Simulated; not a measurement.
PaIr3 under changes of volume

One of the cells (16.902 Å³/atom); the others are scaled copies at fixed shape and fractional positions:

```
Pa Ir
1.0
     4.07380    0.00000    0.00000
     0.00000    4.07380    0.00000
     0.00000    0.00000    4.07380
Pa Ir
1 3
Direct
  0.00000 0.00000 0.00000
  0.50000 0.50000 0.00000
  0.50000 0.00000 0.50000
  0.00000 0.50000 0.50000
```

* Program: an electronic-structure code
* Functional: PBEsol
* Dispersion: D3(BJ)-ATM
* Potentials or basis: built-in PAW earlier set
* Cutoff: 740 eV
* Density cutoff: 3700 eV
* k mesh: 7 × 7 × 7
* Occupations: fermi-dirac, width 0.01 eV
* Spin: no spin polarisation

| volume (Å³/atom) | energy over the lowest point (meV/atom) | pressure (GPa) |
| --- | --- | --- |
| 15.908 | ? | ? |
| 16.239 | 0.00 | -1.5 |
| 16.571 | 9.18 | -7.2 |
| 16.902 | 29.43 | -12.3 |
| 17.233 | 59.52 | -16.7 |
| 17.565 | 98.33 | -20.7 |

Task: What does the run at 15.908 Å³/atom give?

Result: Energy over the lowest point 3.29 meV/atom; pressure 4.8 GPa.

Worked out: A Birch-Murnaghan fit of order 3 (a polynomial in V^(-2/3)) to the other rows has its minimum at 16.16 Å³/atom, just outside them, with B0 = V·E''(V) = 307 GPa and B' = 5.1. It gives 3.49 meV/atom at 15.908 Å³/atom, against the run's 3.29, and -dE/dV = 5.0 GPa, against 4.8.

Energies are extrapolated to zero smearing.

Caveats: pairwise dispersion overbinds metals, which lowers pressure and volume; the PAW data sets come from PBE, with cores solved anew for the run's functional, which leaves a small shift of forces and pressure.

Run times: 6 timed runs behind this (inputs of 4 atoms) took 6.8 to 11 s of wall time each (median 8.3 s), on 2 threads of Arm Neoverse V2. Launch command: `dft run input.yaml --threads 2 --pin off --max-ram 5120MiB --backend cpu --events-out ev --progress --plain --runs-dir out`. The hosts were shared with other jobs. The program was a development build.
